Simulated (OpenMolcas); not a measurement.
# Rn⁵⁺: CASSCF and CASPT2 terms and fine-structure levels

Which level of Rn⁵⁺ lies lowest, and where do the others fall? The reference wave functions come first, then spin-orbit coupling, then second-order correlation under several settings.

The numbers are computed with OpenMolcas 26.06 (state-averaged CASSCF and CASPT2, spin-orbit coupling by RASSI with atomic mean-field integrals), except any that are marked as measured or tabulated.

### 1 The atom as given

* Species: Rn⁵⁺ (radon, Z = 86, 81 electrons)
* Basis: ANO-RCC [11s10p9d6f4g], 164 functions
* Scalar Hamiltonian: DKH2, point nucleus
* Inactive shells: 1s 2s 2p 3s 3p 3d 4s 4p 4d 4f 5s 5p 5d
* Active space: 3 electrons in 8 orbitals (6s 6p 7s 7p)
* Some configurations of this space: 6p3, 6s 6p2, 6s2 6p
* Orbitals: optimised for each spin and parity, averaged over the low roots

Outer shells as boxes (Hund's rule):

6p3
```
6p [↑ ][↑ ][↑ ]
```

6s 6p2
```
6s [↑ ]
6p [↑ ][↑ ][  ]
```

6s2 6p
```
6s [↑↓]
6p [↑ ][  ][  ]
```

Each step is its own input file, run in one work folder so that later steps find the files of earlier ones. Labels, J, g values, rates, χT and fits are worked out afterwards by a script from the matrices that RASSI stores.

### 2 GATEWAY and SEWARD: basis and integrals

File a.inp:

```
&GATEWAY
Coord
1

Rn 0.0 0.0 0.0
Basis=ANO-RCC
Group=XYZ
NoMove
AngMom=0.0 0.0 0.0
AMFI
&SEWARD
```

The log of the run:

```text
Basis set label: RN.ANO-RCC.........

      Electronic valence basis set:
      ------------------
      Associated Effective Charge  86.000000 au
      Associated Actual Charge     86.000000 au
      Nuclear Model: Point charge

      Shell  nPrim  nBasis  Cartesian Spherical Contaminant
         s      25      11        X
         p      22      10        X
         d      16       9                 X
         f      12       6                 X
         g       4       4                 X
                  Relativistic Douglas-Kroll-Hess integrals:
                    - DKH order of Hamiltonian: 2
                    - DKH order of Properties : 0
                  Atomic mean-field integrals
```

### 3 A small preliminary run for start orbitals

File a.inp:

```
&RASSCF
FileOrb=start.orb
Symmetry=2
Spin=4
nActEl=3 0 0
Inactive=20 19
Ras2=1 3
CIRoot=1 1 1
SDav=1
CIMx=300
Iter=120 100
PrWF=0.3
OrbListing=Nothing
MaxOrb=0
Atom
>>> COPY $Project.JobIph JOBPRE
```

Its output is not shown; its orbitals start the next step.

### 4 CASSCF: quartets of odd parity, 1 root

File a.inp:

```
&RASSCF
FileOrb=start.orb
Symmetry=2
Spin=4
nActEl=3 0 0
Inactive=20 19
Ras2=2 6
CIRoot=1 1 1
SDav=26
CIMx=300
Iter=120 100
PrWF=0.3
OrbListing=Nothing
MaxOrb=0
Atom
>>> COPY $Project.JobIph JOB001
```

The log of the run (excerpt; [...] marks lines left out):

```text
[...]
      Number of active orbitals                  8
[...]
      Spin quantum number                      1.5
[...]
      Active orbitals                            2   6
[...]
      Number of CSFs                            26
      Number of root(s) required                 1
[...]
 ###    WARNING: Problems in orbital optimization.                           ###
 ###                                                                         ###
 ###                                                                         ###
[...]
      Convergence after  4 iterations
[...]
      Natural orbitals and occupation numbers for root  1
      sym 1:   0.000000   0.000000
      sym 2:   0.999839   0.999839   0.999839   0.000161   0.000161   0.000161
::    RASSCF root number  1 Total energy: -23526.59183818
```

The warning on the orbital optimisation comes with active orbitals that are nearly full or empty in all roots, whose rotations are then almost redundant.

### 5 Reference wave functions, doublets of odd parity, 11 roots

File a.inp:

```
&RASSCF
FileOrb=start.orb
Symmetry=2
Spin=2
nActEl=3 0 0
Inactive=20 19
Ras2=2 6
CIRoot=11 11 1
SDav=94
CIMx=300
Iter=120 100
PrWF=0.3
OrbListing=Nothing
MaxOrb=0
Atom
>>> COPY $Project.JobIph JOB002
```

The log of the run (excerpt; [...] marks lines left out):

```text
[...]
      Number of active orbitals                  8
[...]
      Spin quantum number                      0.5
[...]
      Active orbitals                            2   6
[...]
      Number of CSFs                            94
      Number of root(s) required                11
[...]
      Convergence after 12 iterations
[...]
      Natural orbitals and occupation numbers for root  1
      sym 1:   1.978277   0.000279
      sym 2:   1.000016   0.010593   0.010593   0.000237   0.000002   0.000002
      Natural orbitals and occupation numbers for root  2
      sym 1:   1.978277   0.000279
      sym 2:   0.010593   0.010593   1.000016   0.000002   0.000002   0.000237
      Natural orbitals and occupation numbers for root  3
      sym 1:   1.978277   0.000279
      sym 2:   0.010593   1.000016   0.010593   0.000002   0.000237   0.000002
::    RASSCF root number  1 Total energy: -23527.85823971
::    RASSCF root number  2 Total energy: -23527.85823970
[...]
::    RASSCF root number  8 Total energy: -23526.50244519
::    RASSCF root number  9 Total energy: -23526.50244519
::    RASSCF root number 10 Total energy: -23526.50244519
::    RASSCF root number 11 Total energy: -23526.50244519
```

### 6 Reference wave functions, quartets of even parity, 3 roots

File a.inp:

```
&RASSCF
FileOrb=start.orb
Symmetry=1
Spin=4
nActEl=3 0 0
Inactive=20 19
Ras2=2 6
CIRoot=3 3 1
SDav=30
CIMx=300
Iter=120 100
PrWF=0.3
OrbListing=Nothing
MaxOrb=0
Atom
>>> COPY $Project.JobIph JOB003
```

The log of the run (excerpt; [...] marks lines left out):

```text
[...]
      Number of active orbitals                  8
[...]
      Spin quantum number                      1.5
[...]
      Active orbitals                            2   6
[...]
      Number of CSFs                            30
      Number of root(s) required                 3
[...]
      Convergence after  4 iterations
[...]
      Natural orbitals and occupation numbers for root  1
      sym 1:   0.999864   0.000136
      sym 2:   0.999851   0.999851  -0.000000   0.000149   0.000149   0.000000
      Natural orbitals and occupation numbers for root  2
      sym 1:   0.999864   0.000136
      sym 2:   0.999851  -0.000000   0.999851   0.000149   0.000000   0.000149
      Natural orbitals and occupation numbers for root  3
      sym 1:   0.999864   0.000136
      sym 2:  -0.000000   0.999851   0.999851   0.000000   0.000149   0.000149
::    RASSCF root number  1 Total energy: -23527.35193744
::    RASSCF root number  2 Total energy: -23527.35193744
::    RASSCF root number  3 Total energy: -23527.35193744
```

### 7 CASSCF: doublets of even parity, 9 roots

File a.inp:

```
&RASSCF
FileOrb=start.orb
Symmetry=1
Spin=2
nActEl=3 0 0
Inactive=20 19
Ras2=2 6
CIRoot=9 9 1
SDav=74
CIMx=300
Iter=120 100
PrWF=0.3
OrbListing=Nothing
MaxOrb=0
Atom
>>> COPY $Project.JobIph JOB004
```

The log of the run (excerpt; [...] marks lines left out):

```text
[...]
      Number of active orbitals                  8
[...]
      Spin quantum number                      0.5
[...]
      Active orbitals                            2   6
[...]
      Number of CSFs                            74
      Number of root(s) required                 9
[...]
      Convergence after  8 iterations
[...]
      Natural orbitals and occupation numbers for root  1
      sym 1:   0.999759   0.000241
      sym 2:   1.332180   0.339298   0.326850   0.001114   0.000284   0.000273
      Natural orbitals and occupation numbers for root  2
      sym 1:   0.999759   0.000241
      sym 2:   0.999194   0.999134   0.000000   0.000836   0.000836   0.000000
      Natural orbitals and occupation numbers for root  3
      sym 1:   0.999759   0.000241
      sym 2:   0.999290   0.000000   0.999038   0.000836   0.000000   0.000836
::    RASSCF root number  1 Total energy: -23527.19329987
::    RASSCF root number  2 Total energy: -23527.19329986
[...]
::    RASSCF root number  6 Total energy: -23527.10911190
::    RASSCF root number  7 Total energy: -23527.05284273
::    RASSCF root number  8 Total energy: -23527.05284273
::    RASSCF root number  9 Total energy: -23527.05284272
```

### 8 State interaction with spin-orbit coupling

File a.inp:

```
&RASSI
NrOfJobIphs=4 1 11 3 9
1
1 2 3 4 5 6 7 8 9 10 11
1 2 3
1 2 3 4 5 6 7 8 9
IphNames
JOB001
JOB002
JOB003
JOB004
EJob
SpinOrbit
DIPRint=1.0
SOCoupling=1000.0
Subsets=2
MEES
Property=10
'ANGMOM' 1 'ANGMOM' 2 'ANGMOM' 3 'MLTPL  1' 1 'MLTPL  1' 2 'MLTPL  1' 3
'AMFI' 1 'AMFI' 2 'AMFI' 3 'MLTPL  2' 6
SOProperty=3
'ANGMOM' 1 'ANGMOM' 2 'ANGMOM' 3
```

The log of the run:

```text
SPIN-FREE ENERGIES:
  (Shifted by EMIN (a.u.) =     -23527.8582397089)

 SF State       Relative EMIN(au)   Rel lowest level(eV)    D:o, cm**(-1)      L_eff

     2             0.0000000000        0.0000000000              0.0000         1.0
     3             0.0000000049        0.0000001328              0.0011         1.0
     4             0.0000000049        0.0000001328              0.0011         1.0
    13             0.5063022670       13.7771865451         111120.5034         1.0
    14             0.5063022670       13.7771865451         111120.5034         1.0
    15             0.5063022717       13.7771866724         111120.5044         1.0
    16             0.6649398429       18.0939348942         145937.4269         2.0
    17             0.6649398444       18.0939349375         145937.4272         2.0
    18             0.6649398444       18.0939349375         145937.4272         2.0
    19             0.6649398493       18.0939350702         145937.4283         2.0
    20             0.6649398493       18.0939350702         145937.4283         2.0
    21             0.7491278055       20.3848060618         164414.5489         0.0
    22             0.8053969821       21.9159683623         176764.2058         1.0
    23             0.8053969821       21.9159683623         176764.2058         1.0
    24             0.8053969872       21.9159685014         176764.2069         1.0
     5             1.0559707849       28.7344288921         231758.7987         1.0
     7             1.0559708143       28.7344296926         231758.8052         1.0
     6             1.0559708143       28.7344296926         231758.8052         1.0
     1             1.2664015311       34.4605412043         277943.0092         0.0
    11             1.3557945159       36.8930482425         297562.5016         2.0
    12             1.3557945159       36.8930482425         297562.5016         2.0
    10             1.3557945159       36.8930482425         297562.5016         2.0
     8             1.3557945159       36.8930482425         297562.5016         2.0
     9             1.3557945159       36.8930482425         297562.5016         2.0
     Dipole printing threshold changed to   1.00000000E+00

++ Dipole transition strengths (spin-free states):
   -----------------------------------------------
     for osc. strength at least  1.00000000E+00

  ( Max oscillator strength is only   0.74398733420326213      )
--
Eigenvalues of complex Hamiltonian:
   -----------------------------------
  (Shifted by EMIN (a.u.) =     -23527.8582397089)

 SO State       Relative EMIN(au)   Rel lowest level(eV)    D:o, cm**(-1)     J-value

     1            -0.1200847630        0.0000000000              0.0000         0.4
     2            -0.1200847630        0.0000000000              0.0000         0.4
     3             0.0567636834        4.8122913825          38813.7476         1.0
     4             0.0567636834        4.8122913825          38813.7476         1.0
     5             0.0567636875        4.8122914940          38813.7485         1.3
     6             0.0567636875        4.8122914940          38813.7485         1.3
     7             0.3526465848       12.8636752969         103752.5383         0.4
     8             0.3526465848       12.8636752969         103752.5383         0.4
     9             0.4586755933       15.7488715991         127023.2158         1.0
    10             0.4586755933       15.7488715991         127023.2158         1.0
    11             0.4586755962       15.7488716794         127023.2165         1.3
    12             0.4586755962       15.7488716794         127023.2165         1.3
    13             0.5203586417       17.4273528543         140561.0802         1.9
    14             0.5203586417       17.4273528543         140561.0802         1.9
    15             0.5203586441       17.4273529201         140561.0807         2.1
    16             0.5203586441       17.4273529201         140561.0807         2.1
    17             0.5203586470       17.4273529989         140561.0813         1.8
    18             0.5203586470       17.4273529989         140561.0813         1.8
    19             0.6336338902       20.5097293927         165422.1236         1.0
    20             0.6336338902       20.5097293927         165422.1236         1.0
    21             0.6336338949       20.5097295206         165422.1246         1.3
    22             0.6336338949       20.5097295206         165422.1246         1.3
    23             0.6787829947       21.7382991153         175331.2066         0.4
    24             0.6787829947       21.7382991153         175331.2066         0.4
    25             0.7147301444       22.7164708903         183220.6941         1.7
    26             0.7147301444       22.7164708903         183220.6941         1.7
    27             0.7147301471       22.7164709631         183220.6947         1.9
    28             0.7147301471       22.7164709631         183220.6947         1.9
    29             0.7147301493       22.7164710237         183220.6951         2.3
    30             0.7147301493       22.7164710237         183220.6951         2.3
    31             0.8509985880       26.4245241422         213128.1605         0.4
    32             0.8509985880       26.4245241422         213128.1605         0.4
    33             0.8777590403       27.1527131446         219001.4009         1.3
    34             0.8777590403       27.1527131446         219001.4009         1.3
    35             0.8777590426       27.1527132088         219001.4014         1.0
    36             0.8777590426       27.1527132088         219001.4014         1.0
    37             1.0227270391       31.0974933531         250818.1990         0.4
    38             1.0227270391       31.0974933531         250818.1990         0.4
    39             1.0755673407       32.5353512102         262415.3047         1.0
    40             1.0755673407       32.5353512102         262415.3047         1.0
    41             1.0755673594       32.5353517190         262415.3088         1.3
Weights of the five most important spin-orbit-free states for each spin-orbit state.

 SO State  Total energy (au)           Spin-free states, spin, and weights
 -------------------------------------------------------------------------------------------------------
    1        -0.120085       2 0.5  0.3322    3 0.5  0.3322    4 0.5  0.3322    5 0.5  0.0011    7 0.5  0.0011
    2        -0.120085       2 0.5  0.3322    3 0.5  0.3322    4 0.5  0.3322    5 0.5  0.0011    7 0.5  0.0011
    3         0.056764       2 0.5  0.6657    4 0.5  0.1674    3 0.5  0.1657    5 0.5  0.0007    7 0.5  0.0002
    4         0.056764       2 0.5  0.6657    4 0.5  0.1674    3 0.5  0.1657    5 0.5  0.0007    7 0.5  0.0002
    5         0.056764       3 0.5  0.5002    4 0.5  0.4984    6 0.5  0.0005    7 0.5  0.0005    2 0.5  0.0001
    6         0.056764       3 0.5  0.5002    4 0.5  0.4984    6 0.5  0.0005    7 0.5  0.0005    2 0.5  0.0001
    7         0.352647      14 1.5  0.2858   13 1.5  0.2858   15 1.5  0.2858   21 0.5  0.1201   23 0.5  0.0075
    8         0.352647      14 1.5  0.2858   13 1.5  0.2858   15 1.5  0.2858   21 0.5  0.1201   23 0.5  0.0075
    9         0.458676      14 1.5  0.4846   13 1.5  0.4233   15 1.5  0.0675   16 0.5  0.0075   18 0.5  0.0061
   10         0.458676      14 1.5  0.4846   13 1.5  0.4234   15 1.5  0.0675   16 0.5  0.0075   18 0.5  0.0061
   11         0.458676      15 1.5  0.5828   13 1.5  0.2270   14 1.5  0.1657   20 0.5  0.0075   19 0.5  0.0075
   12         0.458676      15 1.5  0.5828   13 1.5  0.2270   14 1.5  0.1657   20 0.5  0.0075   19 0.5  0.0075
```

These steps took 75 s in all on 1 thread, shared host.

Spin-free terms, from the roots grouped by L:

```csv
configuration,term,E (eV)
6s2 6p,2P*,0.0000
6s 6p2,4P,13.7772
6s 6p2,2D,18.0939
6s 6p2,2S,20.3848
6s 6p2,2P,21.9160
```

Fine-structure levels, from the RASSI matrices grouped by J:

| Configuration | Term | J | E (eV) | g | Leading % |
| --- | --- | --- | --- | --- | --- |
| 6s2 6p | 2P* | 1/2 | 0.0000 | 0.666 | 100 |
| 6s2 6p | 2P* | 3/2 | 4.8123 | 1.334 | 100 |
| 6s 6p2 | 4P | 1/2 | 12.8637 | 2.545 | 86 |
| 6s 6p2 | 4P | 3/2 | 15.7489 | 1.715 | 98 |
| 6s 6p2 | 4P | 5/2 | 17.4274 | 1.507 | 76 |
| 6s 6p2 | 2D | 3/2 | 20.5097 | 0.877 | 86 |
| 6s 6p2 | 2P | 1/2 | 21.7383 | 1.193 | 66 |
| 6s 6p2 | 2D | 5/2 | 22.7165 | 1.295 | 76 |
| 6s 6p2 | 2S | 1/2 | 26.4245 | 1.601 | 64 |
| 6s 6p2 | 2P | 3/2 | 27.1527 | 1.277 | 87 |

The table of levels holds 10 of 15 computed; the rest, higher up, is left out.

Orbitals of the lowest block:

```
shell     space  energy (hartree)  mean occupation  ⟨r²⟩ (bohr²)
   1s  inactive        -3628.9036            2.000      0.000285
   2s  inactive         -669.4820            2.000       0.00467
   2p  inactive         -572.3631            6.000       0.00403
   3s  inactive         -168.7575            2.000        0.0303
   3p  inactive         -140.7060            6.000        0.0316
   3d  inactive         -111.9166           10.000        0.0265
   4s  inactive          -43.4626            2.000         0.144
   4p  inactive          -34.0667            6.000         0.164
   4d  inactive          -23.1091           10.000         0.182
   4f  inactive          -11.2776           14.000         0.195
   5s  inactive          -10.5795            2.000         0.675
   5p  inactive           -7.7203            6.000         0.849
   5d  inactive           -4.2507           10.000          1.26
   6s      RAS2                              1.074          3.33
   6p      RAS2                              1.652          4.62
   7s      RAS2                              0.003          10.6
   7p      RAS2                              0.271          16.6
```

Transitions at CASSCF energies (vacuum wavelengths; branching counts decays inside the model space alone):

```csv
upper,lower,type,λ (nm),A (s-1),branching %
6s 6p2 2P 3/2,6s2 6p 2P* 1/2,E1,45.66,2.33e+09,7.5
6s 6p2 2S 1/2,6s2 6p 2P* 1/2,E1,46.92,1.26e+09,7.0
6s 6p2 2P 3/2,6s2 6p 2P* 3/2,E1,55.5,2.89e+10,92.5
6s 6p2 2P 1/2,6s2 6p 2P* 1/2,E1,57.03,2.19e+10,97.6
6s 6p2 2S 1/2,6s2 6p 2P* 3/2,E1,57.37,1.68e+10,93.0
6s 6p2 2D 3/2,6s2 6p 2P* 1/2,E1,60.45,1.02e+10,98.9
6s 6p2 2D 5/2,6s2 6p 2P* 3/2,E1,69.25,4.24e+09,100.0
6s 6p2 2P 1/2,6s2 6p 2P* 3/2,E1,73.25,5.40e+08,2.4
6s 6p2 4P 3/2,6s2 6p 2P* 1/2,E1,78.73,2.02e+07,36.5
6s 6p2 2D 3/2,6s2 6p 2P* 3/2,E1,78.98,1.14e+08,1.1
6s 6p2 4P 1/2,6s2 6p 2P* 1/2,E1,96.38,4.13e+08,95.8
6s 6p2 4P 5/2,6s2 6p 2P* 3/2,E1,98.28,4.33e+08,100.0
6s 6p2 2P 3/2,6s 6p2 4P 3/2,M1,108.7,4.09e+02,0.0
6s 6p2 4P 3/2,6s2 6p 2P* 3/2,E1,113.4,3.51e+07,63.5
6s 6p2 2S 1/2,6s 6p2 4P 3/2,M1,116.1,1.54e+03,0.0
6s 6p2 2P 1/2,6s 6p2 4P 1/2,M1,139.7,9.53e+02,0.0
6s 6p2 4P 1/2,6s2 6p 2P* 3/2,E1,154,1.80e+07,4.2
6s 6p2 2D 5/2,6s 6p2 4P 3/2,M1,177.9,4.19e+02,0.0
6s 6p2 2P 3/2,6s 6p2 2D 3/2,M1,186.6,4.25e+02,0.0
6s 6p2 2P 3/2,6s 6p2 2P 1/2,M1,229,4.99e+02,0.0
6s 6p2 2D 5/2,6s 6p2 4P 5/2,M1,234.4,5.30e+02,0.0
6s2 6p 2P* 3/2,6s2 6p 2P* 1/2,M1,257.6,5.24e+02,92.9
```

(Part 1 of 3 ends here.)
